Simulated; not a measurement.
# InSe: the structure under pressure

The task, for InSe: follow the structure under pressure.

The COD entry's cell or inner coordinates are ideal or old and differ from later refinements, so a difference from it is no clean test against experiment.

Program: an electronic-structure code. Level of theory: DFT PBEsol, scalar-relativistic, plane waves, PAW. These are calculated values, not measurements.

**Experimental background.**

From “High Broad‐Band Photoresponsivity of Mechanically Formed InSe–Graphene van der Waals Heterostructures”, 2015, pmc:4768130, for a bulk crystal of InSe: lattice constant a 4.002 Å; lattice constant c 24.961 Å.

How close the calculation comes is told below.

### 1 The system as given

Symmetry: R3m, No. 160, trigonal system. Conventional cell: a = 4.000 Å, b = 4.000 Å, c = 25.320 Å, α = 90.00°, β = 90.00°, γ = 120.00°. Around In (site symmetry 3m) lie 3 Se at 2.64 Å and 1 In at 2.82 Å. In (site symmetry 3m) is surrounded by 3 Se at 2.63 Å and 1 In at 2.82 Å. Se (site symmetry 3m) has 3 In at 2.64 Å as nearest neighbours. Se (site symmetry 3m) is surrounded by 3 In at 2.63 Å.

Coordinates:

```cif
data_structure
_symmetry_space_group_name_H-M 'R3m:H'
_symmetry_Int_Tables_number 160
_cell_length_a 4.0000
_cell_length_b 4.0000
_cell_length_c 25.3200
_cell_angle_alpha 90.000
_cell_angle_beta 90.000
_cell_angle_gamma 120.000
_cell_volume 350.84
loop_
_atom_site_label
_atom_site_type_symbol
_atom_site_symmetry_multiplicity
_atom_site_Wyckoff_symbol
_atom_site_fract_x
_atom_site_fract_y
_atom_site_fract_z
_atom_site_occupancy
In1 In 3 a 0.00000 0.00000 0.00000 1
In2 In 3 a 0.66667 0.33333 0.22193 1
Se1 Se 3 a 0.33333 0.66667 0.05017 1
Se2 Se 3 a 0.00000 0.00000 0.17190 1
```

The structure rests on an entry of the Crystallography Open Database; cell or positions may have been set otherwise for this series.

### 2 Cell and atoms relaxed at 0 GPa

input.yaml reads:

```yaml
crystal:
  lattice:
    - [2.0, 1.1547005384, 8.44]
    - [-2.0, 1.1547005384, 8.44]
    - [0.0, -2.3094010768, 8.44]
  atoms:
    - { symbol: In, position: [0.0, 0.0, 0.0] }
    - { symbol: In, position: [0.1114, 0.1114, 0.1114] }
    - { symbol: Se, position: [0.6165, 0.6165, 0.6165] }
    - { symbol: Se, position: [0.8281, 0.8281, 0.8281] }
scf:
  occupations: { method: gaussian, width: 0.02 }
output:
  forces: true
  stress: true
  eigenvalues: true
  write_density: true
  write_potential: true
  elf: true
  volumetric_format: npy
hamiltonian:
  xc: pbesol
basis:
  ecutwfc: 450
kpoints:
  mp_grid: { grid: [9, 9, 9] }
relax:
  f_tol: 0.004
  max_steps: 60
  cell: { stress_tol: 0.02, p_target: 0 }
```

Started as:

```sh
$ dft run input.yaml --threads 4 --pin off --max-ram 10240MiB --backend cpu --events-out ev --progress --plain --runs-dir out
```

The log of the run:

```text
Warning: RAYON_NUM_THREADS=4 ignored (pool sized by the plan → 4); use --threads N
basis.fft_grid_basis auto: the FFT boxes are laid along the combinations [[1, -1, 0], [0, 1, 0], [0, -1, 1]] of the cell's own vectors, 4.000, 8.750 and 4.000 Å long. The dense box has 30×64×30 points. Along the cell's own vectors, as sized, it would have 64×64×64, 4.55 times as many. Of the 6 symmetry operations that the crystal satisfies within crystal.symmetry.tolerance (time reversal apart; of a slab, those that keep its plane) the dense box along the cell's own vectors carries 6, and the one as laid loses 4 of those. basis.fft_grid_basis: typed keeps the cell's own vectors: state it where this run's energies or levels are differenced outside the engine with another run's, or held beside a run that keeps those vectors. Those combinations have planes normal to reciprocal vector 3, as the cell's own vectors have. Each planar average written beside output.write_density, output.write_potential has a row for each plane of the box: 30. The volumetric files lie along those combinations, not along the cell's own vectors: a cube or XSF file states them, and fields.json those of NumPy files.
Engine: dft, aarch64-unknown-linux-gnu
Pseudopotentials: kind: paw
Pseudopotential: In, paw, valence charge 13, recommended cutoff 420 eV (normal), In.paw
Pseudopotential: Se, paw, valence charge 16, recommended cutoff 420 eV (normal), Se.paw
Functional definition: PBEsol
  exchange = pbesol_x
  correlation = pbesol_c
Crystal: 4 atoms, lattice volume = 116.948 Å³
Basis set: ecut = 450 eV, 2495 PW (Γ), FFT grids on a1−a2, a2, −a2+a3, exchange–correlation on 60×128×60 points (8 copies of the dense FFT grid, shifted against one another)
Bands: 35, of which v1, the nominal top of the filled ones, is band 29 counted from 1 (28 counted from 0)
Symmetry: 6 space group operations
Space group: R3m (ITA 160), of the structure as read, at distance tolerance 4.9e-5 Å
k-points: 85 of 729 (time reversal used)
Non-local potential: In, projectors of the file, l = 0: 2, l = 1: 2, l = 2: 2, l = 3: 2
Non-local potential: Se, projectors of the file, l = 0: 2, l = 1: 2, l = 2: 3, l = 3: 1
PAW form: soft (Blöchl's): semilocal exchange-correlation on the pseudo side does not see the compensation charge
PAW frozen core: In, regenerated for the run's functional, and the local potential with it (the file was generated under x = pbe(κ = 0.804, μ = 0.2195149727645171), c = pbe(β = 0.06672455060314922))
PAW frozen core: Se, regenerated for the run's functional, and the local potential with it (the file was generated under x = pbe(κ = 0.804, μ = 0.2195149727645171), c = pbe(β = 0.06672455060314922))
PAW one-centre angular grid: In, 590 points (default); XC on 64 Gauss nodes
PAW one-centre angular grid: Se, 590 points (default); XC on 64 Gauss nodes
Initial density: superposition of atomic densities (neutral atoms: chi_scale 0, normalization atom), corrected by the library's trained network
Initial wavefunctions: pseudopotential atomic-orbital guess
Functional: x = pbesol(κ = 0.804, μ = 0.12345679012345678), c = pbesol(β = 0.046)
SCF iter   1: F=—  HF=-21901.168229 eV  |F-HF|=—  |Δ(HF+E_count)|=         —  Δρ=4.27e-3  dr2=4.77e-2  ethr=1.77e-3  ⟨swp⟩=7.1  Hψ=12969  notcnv=0
preconditioner: auto → Resta (q_TF=auto, 2.427 Å⁻¹)  ε∞=3.3  [insulator: Δε(μ)=0.543 eV  Ē_g=13.868 eV  σ=0.020 eV  W_gap=1.00  n_scr=30 (ndim 8)  ℏωp=21.2 eV  f_vac=0.086  D(μ)=0.00/eV (n_scr^D=0)  ε∞_Penn≈3.3]
SCF iter   2: F=—  HF=-21901.156372 eV  |F-HF|=—  |Δ(HF+E_count)|=   1.19e-2  Δρ=1.53e-3  dr2=2.87e-3  ethr=8.22e-5  ⟨swp⟩=3.0  Hψ=4295  notcnv=0  defer=97
SCF iter   3: F=—  HF=-21901.155986 eV  |F-HF|=—  |Δ(HF+E_count)|=   3.87e-4  Δρ=6.55e-4  dr2=6.09e-4  ethr=4.94e-6  ⟨swp⟩=2.0  Hψ=4603  notcnv=0  defer=97
SCF iter   4: F=—  HF=-21901.156058 eV  |F-HF|=—  |Δ(HF+E_count)|=   7.19e-5  Δρ=1.96e-4  dr2=5.79e-5  ethr=1.05e-6  ⟨swp⟩=2.0  Hψ=3434  notcnv=0  defer=97
SCF iter   5: F=—  HF=-21901.156092 eV  |F-HF|=—  |Δ(HF+E_count)|=   3.47e-5  Δρ=4.08e-5  dr2=2.21e-6  ethr=9.98e-8  ⟨swp⟩=2.0  Hψ=3643  notcnv=0  defer=97
SCF iter   6: F=—  HF=-21901.156095 eV  |F-HF|=—  |Δ(HF+E_count)|=   2.99e-6  Δρ=8.82e-6  dr2=1.20e-7  ethr=3.81e-9  ⟨swp⟩=2.0  Hψ=3766  notcnv=0  defer=97
SCF iter   7: F=-21901.156095 eV  HF=-21901.156095 eV  |F-HF|=7.95e-9  |Δ(HF+E_count)|=   1.62e-7  Δρ=2.83e-6  dr2=1.12e-8  ethr=1.72e-10  ⟨swp⟩=13.3  Hψ=20733  notcnv=0
SCF 1 converged in 7 iterations: F = -21901.156095 eV  dr2 = 1.12e-8
relax step   1: F+E_penalty+E_count = -21901.15609533 eV  Δ(F+E_penalty+E_count) = +0.000e0 eV  max|allowed force component| = 3.000e-1 eV/Å  Δτ_max = 0.0000 Å  P = +0.163 GPa  Ω = 116.948 Å³  (7 SCF iters, dr2 threshold 1.00e-7 eV, accepted)
Crystal: 4 atoms, lattice volume = 117.559 Å³
Basis set: ecut = 450 eV, 2513 PW (Γ), FFT grids on a1−a2, a2, −a2+a3, exchange–correlation on 60×128×60 points (8 copies of the dense FFT grid, shifted against one another)
Initial density: handed on by an earlier stage of this run
Initial wavefunctions: those handed on with the density
iter 1 solved again at ethr=8.39e-5 eV; its pass at ethr=3.10e-3 eV (dr2=4.87e-2 eV) is discarded
SCF iter   1: F=—  HF=-21901.127186 eV  |F-HF|=—  |Δ(HF+E_count)|=         —  Δρ=7.70e-3  dr2=5.09e-2  ethr=8.39e-5  ⟨swp⟩=2.0  Hψ=13631  notcnv=0
preconditioner: auto → Resta (q_TF=auto, 2.425 Å⁻¹)  ε∞=3.3  [insulator: Δε(μ)=0.761 eV  Ē_g=13.933 eV  σ=0.020 eV  W_gap=1.00  n_scr=30 (ndim 8)  ℏωp=21.1 eV  f_vac=0.088  D(μ)=0.00/eV (n_scr^D=0)  ε∞_Penn≈3.3]
SCF iter   2: F=—  HF=-21901.110368 eV  |F-HF|=—  |Δ(HF+E_count)|=   1.68e-2  Δρ=2.94e-3  dr2=5.86e-3  ethr=8.39e-5  ⟨swp⟩=3.0  Hψ=5371  notcnv=0
SCF iter   3: F=—  HF=-21901.109054 eV  |F-HF|=—  |Δ(HF+E_count)|=   1.31e-3  Δρ=6.93e-4  dr2=3.97e-4  ethr=1.01e-5  ⟨swp⟩=2.0  Hψ=5101  notcnv=0
SCF iter   4: F=—  HF=-21901.109198 eV  |F-HF|=—  |Δ(HF+E_count)|=   1.44e-4  Δρ=2.39e-4  dr2=8.17e-5  ethr=6.85e-7  ⟨swp⟩=3.0  Hψ=5464  notcnv=0
SCF iter   5: F=—  HF=-21901.109228 eV  |F-HF|=—  |Δ(HF+E_count)|=   2.98e-5  Δρ=6.03e-5  dr2=6.49e-6  ethr=1.41e-7  ⟨swp⟩=3.0  Hψ=5440  notcnv=0
SCF iter   6: F=—  HF=-21901.109231 eV  |F-HF|=—  |Δ(HF+E_count)|=   2.80e-6  Δρ=1.99e-5  dr2=8.11e-7  ethr=1.12e-8  ⟨swp⟩=2.0  Hψ=5440  notcnv=0
SCF iter   7: F=-21901.109232 eV  HF=-21901.109232 eV  |F-HF|=7.92e-8  |Δ(HF+E_count)|=   9.23e-7  Δρ=7.54e-6  dr2=1.37e-7  ethr=6.90e-10  ⟨swp⟩=10.3  Hψ=24168  notcnv=0
SCF 2 converged in 7 iterations: F = -21901.109232 eV  dr2 = 1.37e-7
relax step   2: F+E_penalty+E_count = -21901.10923179 eV  Δ(F+E_penalty+E_count) = +4.686e-2 eV  max|allowed force component| = 9.199e-1 eV/Å  Δτ_max = 0.0883 Å  P = +0.588 GPa  Ω = 117.559 Å³  energy of the carried Pulay correction = -8.006e-5 eV  (7 SCF iters, dr2 threshold 4.00e-7 eV, rejected (line search))
Crystal: 4 atoms, lattice volume = 117.247 Å³
Basis set: ecut = 450 eV, 2501 PW (Γ), FFT grids on a1−a2, a2, −a2+a3, exchange–correlation on 60×128×60 points (8 copies of the dense FFT grid, shifted against one another)
iter 1 solved again at ethr=6.28e-5 eV; its pass at ethr=3.10e-3 eV (dr2=3.64e-2 eV) is discarded
SCF iter   1: F=—  HF=-21901.175483 eV  |F-HF|=—  |Δ(HF+E_count)|=         —  Δρ=6.62e-3  dr2=3.70e-2  ethr=6.28e-5  ⟨swp⟩=1.6  Hψ=13489  notcnv=0
preconditioner: auto → Resta (q_TF=auto, 2.426 Å⁻¹)  ε∞=3.3  [insulator: Δε(μ)=0.532 eV  Ē_g=13.911 eV  σ=0.020 eV  W_gap=1.00  n_scr=30 (ndim 8)  ℏωp=21.1 eV  f_vac=0.079  D(μ)=0.00/eV (n_scr^D=0)  ε∞_Penn≈3.3]
SCF iter   2: F=—  HF=-21901.162917 eV  |F-HF|=—  |Δ(HF+E_count)|=   1.26e-2  Δρ=2.54e-3  dr2=4.44e-3  ethr=6.28e-5  ⟨swp⟩=2.8  Hψ=5271  notcnv=0
SCF iter   3: F=—  HF=-21901.161879 eV  |F-HF|=—  |Δ(HF+E_count)|=   1.04e-3  Δρ=5.35e-4  dr2=2.17e-4  ethr=7.66e-6  ⟨swp⟩=2.0  Hψ=5271  notcnv=0
SCF iter   4: F=—  HF=-21901.162007 eV  |F-HF|=—  |Δ(HF+E_count)|=   1.28e-4  Δρ=1.69e-4  dr2=5.67e-5  ethr=3.74e-7  ⟨swp⟩=2.7  Hψ=5365  notcnv=0
SCF iter   5: F=—  HF=-21901.162016 eV  |F-HF|=—  |Δ(HF+E_count)|=   9.15e-6  Δρ=5.27e-5  dr2=4.70e-6  ethr=9.77e-8  ⟨swp⟩=2.9  Hψ=5437  notcnv=0
SCF iter   6: F=—  HF=-21901.162018 eV  |F-HF|=—  |Δ(HF+E_count)|=   2.19e-6  Δρ=1.57e-5  dr2=5.46e-7  ethr=8.11e-9  ⟨swp⟩=2.0  Hψ=5440  notcnv=0
SCF iter   7: F=—  HF=-21901.162019 eV  |F-HF|=—  |Δ(HF+E_count)|=   5.68e-7  Δρ=5.63e-6  dr2=8.79e-8  ethr=9.41e-10  ⟨swp⟩=2.0  Hψ=5440  notcnv=0
SCF iter   8: F=—  HF=-21901.162019 eV  |F-HF|=—  |Δ(HF+E_count)|=   4.81e-8  Δρ=1.54e-6  dr2=4.07e-9  ethr=1.52e-10  ⟨swp⟩=2.0  Hψ=5440  notcnv=0
SCF iter   9: F=—  HF=-21901.162019 eV  |F-HF|=—  |Δ(HF+E_count)|=   6.57e-9  Δρ=6.23e-7  dr2=4.65e-10  ethr=7.02e-12  ⟨swp⟩=2.0  Hψ=5440  notcnv=0
SCF iter  10: F=—  HF=-21901.162019 eV  |F-HF|=—  |Δ(HF+E_count)|=  5.49e-10  Δρ=1.53e-7  dr2=3.68e-11  ethr=1.00e-12  ⟨swp⟩=2.0  Hψ=4582  notcnv=0
SCF iter  11: F=-21901.162019 eV  HF=-21901.162019 eV  |F-HF|=7.28e-12  |Δ(HF+E_count)|=  6.18e-11  Δρ=4.43e-8  dr2=4.46e-12  ethr=1.00e-12  ⟨swp⟩=6.0  Hψ=12582  notcnv=0
SCF 3 converged in 11 iterations: F = -21901.162019 eV  dr2 = 4.46e-12
relax step   3: F+E_penalty+E_count = -21901.16201888 eV  Δ(F+E_penalty+E_count) = -5.924e-3 eV  max|allowed force component| = 3.358e-2 eV/Å  Δτ_max = 0.0171 Å  P = -0.067 GPa  Ω = 117.247 Å³  energy of the carried Pulay correction = -3.923e-5 eV  (11 SCF iters, accepted)
[... 10 lines left out ...]
relax step   4: F+E_penalty+E_count = -21901.16216774 eV  Δ(F+E_penalty+E_count) = -1.489e-4 eV  max|allowed force component| = 1.275e-2 eV/Å  Δτ_max = 0.0116 Å  P = -0.011 GPa  Ω = 117.544 Å³  energy of the carried Pulay correction = -7.811e-5 eV  (6 SCF iters, dr2 threshold 1.15e-7 eV, accepted)
[... 10 lines left out ...]
relax step   5: F+E_penalty+E_count = -21901.16227170 eV  Δ(F+E_penalty+E_count) = -1.040e-4 eV  max|allowed force component| = 8.914e-4 eV/Å  Δτ_max = 0.0052 Å  P = -0.005 GPa  Ω = 117.313 Å³  energy of the carried Pulay correction = -4.786e-5 eV  (6 SCF iters, dr2 threshold 1.02e-8 eV, accepted)
Initial wavefunctions: pseudopotential atomic-orbital guess (no wavefunctions were taken with the density)
iter 1 solved again at ethr=2.63e-7 eV; its pass at ethr=3.10e-3 eV (dr2=1.52e-4 eV) is discarded
SCF iter   1: F=—  HF=-21901.162161 eV  |F-HF|=—  |Δ(HF+E_count)|=         —  Δρ=9.38e-5  dr2=2.22e-7  ethr=2.63e-7  ⟨swp⟩=3.1  Hψ=18853  notcnv=0
preconditioner: auto → Resta (q_TF=auto, 2.426 Å⁻¹)  ε∞=3.3  [insulator: Δε(μ)=0.577 eV  Ē_g=13.893 eV  σ=0.020 eV  W_gap=1.00  n_scr=30 (ndim 8)  ℏωp=21.1 eV  f_vac=0.078  D(μ)=0.00/eV (n_scr^D=0)  ε∞_Penn≈3.3]
SCF iter   2: F=—  HF=-21901.162280 eV  |F-HF|=—  |Δ(HF+E_count)|=   1.19e-4  Δρ=4.73e-5  dr2=5.31e-8  ethr=3.83e-10  ⟨swp⟩=2.1  Hψ=5024  notcnv=0
SCF iter   3: F=—  HF=-21901.162320 eV  |F-HF|=—  |Δ(HF+E_count)|=   3.99e-5  Δρ=2.00e-6  dr2=2.28e-9  ethr=9.16e-11  ⟨swp⟩=2.0  Hψ=3669  notcnv=0
SCF iter   4: F=—  HF=-21901.162320 eV  |F-HF|=—  |Δ(HF+E_count)|=   6.21e-8  Δρ=2.61e-7  dr2=7.14e-11  ethr=3.93e-12  ⟨swp⟩=2.2  Hψ=4059  notcnv=0
SCF iter   5: F=—  HF=-21901.162320 eV  |F-HF|=—  |Δ(HF+E_count)|=  2.00e-10  Δρ=1.28e-7  dr2=2.61e-11  ethr=1.00e-12  ⟨swp⟩=6.1  Hψ=13519  notcnv=0
SCF iter   6: F=-21901.162320 eV  HF=-21901.162320 eV  |F-HF|=0.00e0  |Δ(HF+E_count)|=  1.06e-10  Δρ=4.57e-8  dr2=3.74e-12  ethr=1.00e-12  ⟨swp⟩=4.9  Hψ=12156  notcnv=0
SCF 6 converged in 6 iterations: F = -21901.162320 eV  dr2 = 3.74e-12
relax step   6: F+E_penalty+E_count = -21901.16232037 eV  Δ(F+E_penalty+E_count) = -4.867e-5 eV  max|allowed force component| = 9.252e-4 eV/Å  Δτ_max = 0.0000 Å  P = -0.005 GPa  Ω = 117.313 Å³  stress off target by 4.68e-3 GPa  SCF on the basis re-selected at this cell (its energy is not comparable with the rows above)  (6 SCF iters)
basis re-selected at this cell: Δ(F+E_penalty+E_count) = -4.867e-5 eV, ΔP = +0.000 GPa vs the last step (what re-selecting the basis moved, of the pressure what is left beyond the Pulay correction that the steps carried, after the strain that the cell walked since its last selection, with what the two solves' SCF thresholds leave and, on support functions, any second-order correction that the steps lacked; it is no measure of the basis error at this ecutwfc). This SCF's stress stands 4.68e-3 GPa from its target on what of the cell is left free (relax.cell.stress_tol is 2.00e-2 GPa) and its largest allowed force component is 9.25e-4 eV/Å (relax.f_tol is 4.00e-3 eV/Å): within both
SCF converged after 6 iterations
Free energy (F): -21901.162320 eV
Harris-Foulkes:  -21901.162320 eV  (|F-HF|=0.00e0)
Internal energy: -21901.162320 eV  (E = F + TS)
E sigma→0 (E₀):  -21901.162320 eV
Fermi energy:    7.280148 eV
--- Per-component energies (eV) ---
  E_band       = -923.264112
  E_kinetic    = 723.222122
  E_local      = -7925.579538  (includes V_loc(G=0)·N_el)
  E_nonlocal   = -448.495355
  E_hartree    = 3646.621810
  E_xc         = -632.928516
  E_vxc        = -395.022773  (∫ρ·V_xc dr)
  E_paw        = -11904.126523  (= ΣΔE_a)
  E_vpaw       = -170.631240  (= ΣTr[D̂ρ^β])
  E_aug_tail   = -0.000928  (compensation charges beyond the density's cutoff)
  E_ewald      = -5362.364099
  E_core_change = 2.488706  (= ΣΔE_core)
  E_smearing   = -0.000000  (= −TS)
  E_closure    = -0.000000  (closes the sum)
  Σ components = -21901.162320   (vs F -21901.162320, Δ=0.00e0)
--- Forces (eV/Å), atoms counted from 1 ---
  atom   1  In    -0.00000000     0.00000000    -0.00067066
  atom   2  In     0.00000000     0.00000000     0.00092518
  atom   3  Se    -0.00000000    -0.00000000     0.00060400
  atom   4  Se    -0.00000000    -0.00000000    -0.00085852
  max |Σ_I F_I| component: 2.98e-9 eV/Å
--- Stress (GPa, compression-positive) ---
       -0.004679      -0.000000       0.000000
       -0.000000      -0.004679       0.000000
        0.000000       0.000000      -0.004232
  P = ⅓ Tr σ = -0.0045 GPa (-0.045 kbar)
--- Band table (eV; the first three rows and the last of 85) ---
  k-point 0: bands = ["-40.4146", "-40.4146", "-40.4135", "-40.4135", "-40.3866", "-40.3866", "-40.3863", "-40.3863", "-40.3762", "-40.3760", "-7.6623", "-7.4630", "-7.4630", "-7.3731", "-7.3731", "-7.3636", "-7.3636", "-7.1801", "-7.1801", "-7.1696", "-6.4389", "-6.0329", "0.7204", "3.6624", "5.5560", "5.8152", "5.8152", "5.8985", "5.8985", "8.7302", "9.1034", "11.4030", "11.4030", "12.3279", "12.5613"]
  k-point 1: bands = ["-40.4146", "-40.4146", "-40.4135", "-40.4134", "-40.3866", "-40.3866", "-40.3863", "-40.3863", "-40.3761", "-40.3760", "-7.6630", "-7.5129", "-7.4612", "-7.4278", "-7.3673", "-7.3642", "-7.3570", "-7.2126", "-7.1812", "-7.1181", "-6.2974", "-5.9163", "0.8102", "3.4476", "4.9347", "5.4852", "5.6554", "5.7664", "5.9569", "9.0390", "9.7072", "10.7694", "11.5250", "12.0052", "12.5794"]
  k-point 2: bands = ["-40.4146", "-40.4145", "-40.4134", "-40.4133", "-40.3866", "-40.3866", "-40.3864", "-40.3863", "-40.3761", "-40.3759", "-7.6854", "-7.5859", "-7.5342", "-7.4591", "-7.3763", "-7.3415", "-7.3377", "-7.2301", "-7.1837", "-7.0692", "-5.9501", "-5.6215", "1.0003", "2.8121", "3.8454", "5.1203", "5.3155", "5.4420", "6.0771", "9.1841", "9.3492", "11.0855", "11.3019", "11.7263", "13.3076"]
  k-point 84: bands = ["-40.4146", "-40.4146", "-40.4135", "-40.4134", "-40.3866", "-40.3866", "-40.3863", "-40.3863", "-40.3761", "-40.3760", "-7.6624", "-7.5067", "-7.4614", "-7.4359", "-7.3672", "-7.3640", "-7.3570", "-7.2170", "-7.1810", "-7.1188", "-6.1571", "-6.0654", "1.0912", "2.8410", "5.0663", "5.1839", "5.5787", "5.8516", "6.9914", "8.2606", "9.7233", "10.8294", "11.4393", "12.1035", "12.9630"]
--- Relaxed structure (5 steps of the walk, 4 accepted, 1 SCFs on fresh bases) ---
  F+E_penalty+E_count = -21901.16232037 eV   max|allowed force component| = 9.252e-4 eV/Å   (the final SCF, on the basis selected at the relaxed cell)
  cell:  # Å, volume = 117.3126 Å³
    - [2.004568541721611, 1.1573381871720287, 8.42776462401918]
    - [-2.004568541721611, 1.1573381871720287, 8.42776462401918]
    - [7.178409803939828e-34, -2.3146763743440557, 8.42776462401918]
  atoms:
    - { symbol: In, position: [0.0007598609895872005, 0.0007598609895872005, 0.0007598609895872014] }
    - { symbol: In, position: [0.11057990028667963, 0.11057990028667963, 0.11057990028667962] }
    - { symbol: Se, position: [0.6169173326342928, 0.6169173326342928, 0.6169173326342927] }
    - { symbol: Se, position: [0.8277429060894405, 0.8277429060894405, 0.8277429060894406] }
```

It took 68 s on 4 threads of Arm Neoverse V1, shared host; peak memory 0.65 GiB.

The steps of the relaxation:

| step | energy from step 1 (eV/cell) | largest force component (eV/Å) | pressure (GPa) | volume (Å³) |
| --- | --- | --- | --- | --- |
| 1 | 0.0000 | 0.3000 | 0.16 | 116.95 |
| 2 | 0.0469 | 0.9199 | 0.59 | 117.56 |
| 3 | -0.0059 | 0.0336 | -0.07 | 117.25 |
| 4 | -0.0061 | 0.0128 | -0.01 | 117.54 |
| 5 | -0.0062 | 0.0009 | 0.00 | 117.31 |
| 6 | -0.0062 | 0.0009 | 0.00 | 117.31 |

Step 1 is the start. Step 6 repeats the geometry before it on a plane-wave basis chosen anew for that cell, so its energy need not be comparable with the rows above. Step 2 was tried and not accepted.

Lengths and angles in the start's conventional setting:

«Before» is this run's own start.

|  | before | after | change |
| --- | --- | --- | --- |
| a (Å) | 4.000 | 4.009 | +0.2 % |
| b (Å) | 4.000 | 4.009 | +0.2 % |
| c (Å) | 25.320 | 25.283 | -0.1 % |
| volume (Å³/atom) | 29.24 | 29.33 | +0.3 % |
| shortest distance (Å) | 2.634 | 2.643 | +0.4 % |
| space group (0.01 Å) | R3m | R3m | same |

The run keeps the 6 symmetry operations of the start, so it could not have lowered the symmetry.

Axes a, b and c in the maps are those of this run's conventional cell (a, b, c = 4.009, 4.009, 25.283 Å).

Density in a lattice plane of the grid's cell (edges 4.01 and 25.28 Å, at 0.000 of the third edge), which holds In and Se.

Values in e/Å³, 12 rows by 6 columns:
```
 0.03  0.04  0.08  0.12  0.08  0.03
35.59  2.07  0.20  0.07  0.20  2.07
 0.04  0.05  0.09  0.14  0.09  0.05
 0.26  0.20  0.18  0.24  0.18  0.20
 0.90  0.41  0.08  0.02  0.08  0.41
 0.02  0.05  0.20  0.37  0.20  0.05
 0.02  0.03  0.09  0.15  0.09  0.03
 0.02  0.05  0.18  0.32  0.18  0.05
 0.01  0.02  0.08  0.13  0.08  0.02
 0.11  0.11  0.20  0.29  0.20  0.11
 2.29  0.64  0.10  0.04  0.10  0.64
13.02  2.59  0.18  0.10  0.18  2.59
```
Columns run along the first of these edges and rows up along the second, over one cell in 6 and 12 even steps from the bottom left corner. Atoms in the plane (fractional): In at (1.00, 0.00), In at (0.00, 0.11), Se at (0.00, 0.62), Se at (1.00, 0.83).

ELF in the same plane.

Ten even steps from '0' (0.00) to '9' (0.82):
```
227872
100300
896069
895259
112321
013431
884248
796069
410101
017971
013231
003430
012221
016861
004640
003430
226862
022222
563036
022322
```
Columns run along the first of these edges and rows up along the second, over one cell in 6 and 20 even steps from the bottom left corner. Atoms in the plane (fractional): In at (1.00, 0.00), In at (0.00, 0.11), Se at (0.00, 0.62), Se at (1.00, 0.83).

Both are smooth fields of the valence electrons: close to the nuclei they are not physical.

Outside the cores ELF peaks at 0.87 beside Se, off the lines to its neighbours, 0.9 Å from Se; 0.81 on the Se–In line, 0.8 Å from Se; 0.81 in the shell around Se, 0.8 Å from Se.

(Continued in part 2 of 4.)
